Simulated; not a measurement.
# SrHfO3: checks on the settings of a gradient run

Aim: follow the field gradients at the nuclei of SrHfO3 through further changes. The cell is a COD entry. Its positions were relaxed in an earlier run. Planned: a check of ecutwfc.

Computed with an electronic-structure code (DFT, PBE, plane-wave PAW, default files, scalar-relativistic, as far as a step names no other, unless a step's input says otherwise).

1 further run of the same task is left out (it didn't finish).

## Step 1: The structure to begin with

The structure is cubic, space group Pm-3m (No. 221). Conventional cell: a = 4.114 Å, b = 4.114 Å, c = 4.114 Å, α = 90.00°, β = 90.00°, γ = 90.00°. Around Sr (site symmetry m-3m) lie 12 O at 2.91 Å. Hf (site symmetry m-3m) has 6 O at 2.06 Å as nearest neighbours. Around O (site symmetry 4/mmm) lie 2 Hf at 2.06 Å and 4 Sr at 2.91 Å.

Structure file:

```cif
data_structure
_symmetry_space_group_name_H-M 'Pm-3m'
_symmetry_Int_Tables_number 221
_cell_length_a 4.1138
_cell_length_b 4.1138
_cell_length_c 4.1138
_cell_angle_alpha 90.000
_cell_angle_beta 90.000
_cell_angle_gamma 90.000
_cell_volume 69.62
loop_
_atom_site_label
_atom_site_type_symbol
_atom_site_symmetry_multiplicity
_atom_site_Wyckoff_symbol
_atom_site_fract_x
_atom_site_fract_y
_atom_site_fract_z
_atom_site_occupancy
Sr1 Sr 1 b 0.50000 0.50000 0.50000 1
Hf1 Hf 1 a 0.00000 0.00000 0.00000 1
O1 O 3 d 0.50000 0.00000 0.00000 1
```

The earlier run gave: gap on the mesh 3.93 eV, largest force 0.000 eV/Å, pressure 4.5 GPa.

The printed gradients, by site:

```tsv
site	atoms	first shell	V_zz (10²¹ V/m²)	η	C_Q (MHz)
Sr	1	12 O at 2.91 Å	0.00	–	0 (⁸⁷Sr)
Hf	2	6 O at 2.06 Å	0.00	–	0 (¹⁷⁷Hf)
O	3, 4, 5	2 Hf at 2.06 Å, angle 180°; also 4 Sr at 2.91 Å	-1.57	0.00	0.972 (¹⁷O)
```

Conventions: |V_zz| ≥ |V_yy| ≥ |V_xx|, η = (V_xx − V_yy)/V_zz, C_Q = eQV_zz/h. Quadrupole moments are those of Pyykkö's year-2017 table.

## Step 2: Trying other settings (basis.ecutwfc = 25.7 Ry)

Contents of input.yaml:

```yaml
crystal:
  lattice:
    - [4.1138, 0.0, 0.0]
    - [0.0, 4.1138, 0.0]
    - [0.0, 0.0, 4.1138]
  atoms:
    - { symbol: Sr, position: [0.5, 0.5, 0.5] }
    - { symbol: Hf, position: [0.0, 0.0, 0.0] }
    - { symbol: O, position: [0.5, 0.0, 0.0] }
    - { symbol: O, position: [0.0, 0.5, 0.0] }
    - { symbol: O, position: [0.0, 0.0, 0.5] }
kpoints:
  mp_grid: { grid: [5, 5, 5] }
scf:
  occupations: { method: fermi_dirac, width: 0.02 }
hamiltonian:
  xc: pbe
  pseudopotentials: { kind: paw }
output:
  forces: true
  stress: true
  populations: true
  efg:
    quadrupole_moments_barn: { Sr: 0.305, Hf: 3.365, O: -0.02558 }
    contact_densities: true
basis:
  ecutwfc: "25.7 Ry"
```

Launch:

```console
> dft run input.yaml --threads 1 --pin off --max-ram 3072MiB --backend cpu --events-out ev --progress --plain --runs-dir out
```

The log of the run:

```text
Warning: basis.ecutwfc = 349.6663132609458 eV is below the records' recommended 420 eV, and the density's cutoff is lower with it unless basis.ecutrho_ratio is high enough to keep the records' density cutoff: compare with a run at a higher cutoff
Warning: RAYON_NUM_THREADS=1 ignored (pool sized by the plan → 1); use --threads N
Sr, Hf: output.efg is read without spin–orbit coupling, which moves field gradients at and beside such atoms by some per cent and up to a factor of two; PAW files take it under magnetization.noncollinear and magnetization.spin_orbit
Engine: dft, aarch64-unknown-linux-gnu
Pseudopotentials: kind: paw
Pseudopotential: Sr, paw, valence charge 10, recommended cutoff 420 eV (normal), Sr.paw
Pseudopotential: Hf, paw, valence charge 26, recommended cutoff 420 eV (normal), Hf.paw
Pseudopotential: O, paw, valence charge 6, recommended cutoff 420 eV (normal), O.paw
Functional definition: PBE
  parameter kappa = 0.804
  parameter beta = 0.06672455060314922
  exchange = pbe_x(kappa = kappa, mu = beta*pi^2/3)
  correlation = pbe_c(beta = beta)
Crystal: 5 atoms, lattice volume = 69.619 Å³
Basis set: ecut = 349.6663132609458 eV, 1021 PW (Γ), exchange–correlation on 54×54×54 points (8 copies of the dense FFT grid, shifted against one another)
Bands: 33, of which v1, the nominal top of the filled ones, is band 27 counted from 1 (26 counted from 0)
Symmetry: 48 space group operations
Space group: Pm-3m (ITA 221), of the structure as read, at distance tolerance 4.1e-5 Å
k-points: 10 of 125
Non-local potential: Sr, projectors of the file, l = 0: 3, l = 1: 2, l = 2: 2
Non-local potential: Hf, projectors of the file, l = 0: 3, l = 1: 2, l = 2: 2, l = 3: 3
Non-local potential: O, projectors of the file, l = 0: 2, l = 1: 2, l = 2: 1
PAW form: soft (Blöchl's): semilocal exchange-correlation on the pseudo side does not see the compensation charge
PAW one-centre angular grid: Sr, 110 points (default); XC on 64 Gauss nodes
PAW one-centre angular grid: Hf, 590 points (default); XC on 64 Gauss nodes
PAW one-centre angular grid: O, 110 points (default); XC on 64 Gauss nodes
Initial density: superposition of atomic densities (neutral atoms: chi_scale 0, normalization atom), corrected by the library's trained network
Initial wavefunctions: pseudopotential atomic-orbital guess
Functional: x = pbe(κ = 0.804, μ = 0.2195149727645171), c = pbe(β = 0.06672455060314922)
SCF iter   1: F=—  HF=-20976.647245 eV  |F-HF|=—  |Δ(HF+E_count)|=         —  Δρ=5.21e-3  dr2=4.42e-3  ethr=1.77e-3  ⟨swp⟩=7.5  Hψ=1432  notcnv=0
preconditioner: auto → Resta (q_TF=auto, 2.615 Å⁻¹)  ε∞=4.4  [insulator: Δε(μ)=3.889 eV  Ē_g=17.099 eV  σ=0.020 eV  W_gap=1.00  n_scr=18 (ndim 8)  ℏωp=31.5 eV  f_vac=0.016  D(μ)=0.00/eV (n_scr^D=0)  ε∞_Penn≈4.4]
SCF iter   2: F=—  HF=-20976.652724 eV  |F-HF|=—  |Δ(HF+E_count)|=   5.48e-3  Δρ=2.24e-3  dr2=5.26e-4  ethr=8.19e-6  ⟨swp⟩=2.8  Hψ=710  notcnv=0  defer=16
SCF iter   3: F=—  HF=-20976.653928 eV  |F-HF|=—  |Δ(HF+E_count)|=   1.20e-3  Δρ=7.47e-4  dr2=1.91e-4  ethr=9.75e-7  ⟨swp⟩=2.0  Hψ=560  notcnv=0  defer=16
SCF iter   4: F=—  HF=-20976.653985 eV  |F-HF|=—  |Δ(HF+E_count)|=   5.65e-5  Δρ=3.22e-4  dr2=2.70e-5  ethr=3.54e-7  ⟨swp⟩=2.0  Hψ=534  notcnv=0  defer=16
SCF iter   5: F=—  HF=-20976.653009 eV  |F-HF|=—  |Δ(HF+E_count)|=   9.75e-4  Δρ=5.62e-5  dr2=1.31e-6  ethr=5.00e-8  ⟨swp⟩=2.0  Hψ=564  notcnv=0  defer=16
SCF iter   6: F=-20976.653010 eV  HF=-20976.653010 eV  |F-HF|=3.14e-8  |Δ(HF+E_count)|=   5.77e-7  Δρ=1.41e-5  dr2=8.16e-8  ethr=1.85e-10  ⟨swp⟩=7.6  Hψ=1641  notcnv=0
SCF 1 converged in 6 iterations: F = -20976.653010 eV  dr2 = 8.16e-8
SCF converged after 6 iterations
Free energy (F): -20976.653010 eV
Harris-Foulkes:  -20976.653010 eV  (|F-HF|=3.14e-8)
Internal energy: -20976.653010 eV  (E = F + TS)
E sigma→0 (E₀):  -20976.653010 eV
Fermi energy:    12.861726 eV
--- Per-component energies (eV) ---
  E_band       = -119.896137
  E_kinetic    = 1198.651126
  E_local      = -8256.122966  (includes V_loc(G=0)·N_el)
  E_nonlocal   = -898.891109
  E_hartree    = 3638.843510
  E_xc         = -698.155438
  E_vxc        = -715.126784  (∫ρ·V_xc dr)
  E_paw        = -10097.059909  (= ΣΔE_a)
  E_vpaw       = 1273.905689  (= ΣTr[D̂ρ^β])
  E_aug_tail   = 0.009444  (compensation charges beyond the density's cutoff)
  E_ewald      = -5863.927668
  E_smearing   = -0.000000  (= −TS)
  E_closure    = 0.000000  (closes the sum)
  Σ components = -20976.653010   (vs F -20976.653010, Δ=0.00e0)
--- Forces (eV/Å), atoms counted from 1 ---
  atom   1  Sr     0.00000000    -0.00000000     0.00000000
  atom   2  Hf    -0.00000000    -0.00000000     0.00000000
  atom   3  O      0.00000000    -0.00000000    -0.00000000
  atom   4  O      0.00000000     0.00000000    -0.00000000
  atom   5  O      0.00000000     0.00000000     0.00000000
  max |Σ_I F_I| component: 4.34e-29 eV/Å
--- Stress (GPa, compression-positive) ---
        4.411270       0.000000       0.000000
       -0.000000       4.411270       0.000000
        0.000000       0.000000       4.411270
  P = ⅓ Tr σ = 4.4113 GPa (44.113 kbar)
--- PAW observables at the nuclei: V_zz in 10²¹ V/m², potentials from the cell's mean, atoms counted from 1 ---
  atom   1  Sr V_zz =    -0.000000   η = 0.0000   by run symmetry: forbidden   C_q = -0.0000 MHz
            electrostatic potential = -5512.613612 V   contact ρ = 401061.412448 e/Å³
  atom   2  Hf V_zz =    +0.000000   η = 0.0000   by run symmetry: forbidden   C_q = +0.0000 MHz
            electrostatic potential = -14177.815038 V   contact ρ = 7528604.557242 e/Å³
  atom   3  O  V_zz =    -1.584211   η = 0.0000   by run symmetry: allowed   C_q = +0.9799 MHz
            electrostatic potential = -627.645666 V   contact ρ = 2156.660069 e/Å³
  atom   4  O  V_zz =    -1.584211   η = 0.0000   by run symmetry: allowed   C_q = +0.9799 MHz
            electrostatic potential = -627.645666 V   contact ρ = 2156.660069 e/Å³
  atom   5  O  V_zz =    -1.584211   η = 0.0000   by run symmetry: allowed   C_q = +0.9799 MHz
            electrostatic potential = -627.645666 V   contact ρ = 2156.660069 e/Å³
--- Band table (eV; the first three rows and the last of 10) ---
  k-point 0: bands = ["-48.6250", "-22.3172", "-17.4803", "-17.4803", "-17.4803", "-5.9659", "-5.2917", "-5.2917", "-4.2755", "-4.2755", "-4.2755", "1.5170", "1.5170", "1.5170", "1.5592", "1.5592", "1.5592", "1.5643", "9.0018", "9.0018", "9.0018", "10.0373", "10.0373", "10.0373", "10.8033", "10.8033", "10.8033", "14.8162", "14.8162", "14.8162", "15.6758", "16.0540", "16.0540"]
  k-point 1: bands = ["-48.6247", "-22.3142", "-17.5348", "-17.4784", "-17.4784", "-5.9951", "-5.2831", "-5.1136", "-4.2688", "-4.2688", "-4.0947", "1.5184", "1.5184", "1.5461", "1.5584", "1.5629", "1.5629", "1.5640", "8.4591", "8.9471", "8.9471", "9.6745", "9.6745", "9.7670", "9.7911", "10.6982", "10.6982", "14.9819", "15.7013", "15.7013", "16.4163", "16.6008", "16.6412"]
  k-point 2: bands = ["-48.6244", "-22.3095", "-17.6205", "-17.4754", "-17.4754", "-6.1448", "-5.2695", "-4.6122", "-4.2580", "-4.2580", "-3.8654", "1.5201", "1.5201", "1.5569", "1.5634", "1.5697", "1.5697", "1.6173", "7.1622", "8.8989", "8.8989", "8.9237", "9.1287", "9.1287", "9.4366", "10.6123", "10.6123", "15.3156", "17.2806", "17.2806", "17.3485", "17.5015", "18.4193"]
  k-point 9: bands = ["-48.6231", "-22.2917", "-17.6145", "-17.6139", "-17.6139", "-4.9099", "-4.6897", "-4.6897", "-4.2856", "-4.2856", "-4.1170", "1.5626", "1.5778", "1.5778", "1.5781", "1.6349", "1.6380", "1.6380", "6.8730", "7.3568", "7.3568", "7.4978", "7.6504", "7.6504", "10.7662", "10.7662", "10.8851", "17.2708", "17.4669", "17.4669", "18.9795", "18.9795", "19.0801"]
--- Löwdin populations: 5 sites ---
  site symbol       q [e]
     0     Sr      8.2421
     1     Hf     24.8560
     2      O      6.8625
     3      O      6.8625
     4      O      6.8625
  spilling = 0.005824 (of n_electrons = 54.000000)
```

It took 3.6 s on 1 thread of Arm Neoverse V2, shared host; peak memory 0.39 GiB.

At the end: gap on the mesh 3.93 eV, largest force 0.000 eV/Å, pressure 4.4 GPa.

Against step 1 (V_zz in 10²¹ V/m²):

| site | atoms | V_zz, PBE relaxed | V_zz, ecutwfc 25.7 Ry | η, PBE relaxed | η, ecutwfc 25.7 Ry |
| --- | --- | --- | --- | --- | --- |
| Sr | 1 | 0.00 | 0.00 | – | – |
| Hf | 2 | 0.00 | 0.00 | – | – |
| O | 3, 4, 5 | -1.57 | -1.58 | 0.00 | 0.00 |

The sizes of the gradients above 0.15 moved by 0.8 % at O (-1.572 to -1.584). The free energy moved by +52.9 meV/atom. These settings are under the usual standard, and the error shows.

## Step 3: What came out

| quantity | value |
| --- | --- |
| state (step 1) | gap on the mesh 3.93 eV, largest force 0.000 eV/Å, pressure 4.5 GPa |
| V_zz by site, step 1 (10²¹ V/m²) | Sr 0.00, Hf 0.00, O -1.57 |
| largest C_Q in size, step 1 | 0.972 MHz, ¹⁷O at O |
| step 2 (basis.ecutwfc = 25.7 Ry) against step 1 | 0.8 % at O (-1.572 to -1.584); coarse settings |

**Reading.** Site O (2 Hf at 2.06 Å, angle 180°; also 4 Sr at 2.91 Å) carries the largest gradient. At Sr, Hf the site symmetry forces it to zero. This high-symmetry form of SrHfO3 is unstable when cold, to tilts of the octahedra. The symmetry of the cell holds that distortion back, wholly or in part, and it would change the gradients strongly. The gap, too, lacks spin–orbit coupling.

The gaps are Kohn-Sham values of a semilocal functional, not quasiparticle or optical gaps. Such gaps usually fall short of the measured ones.
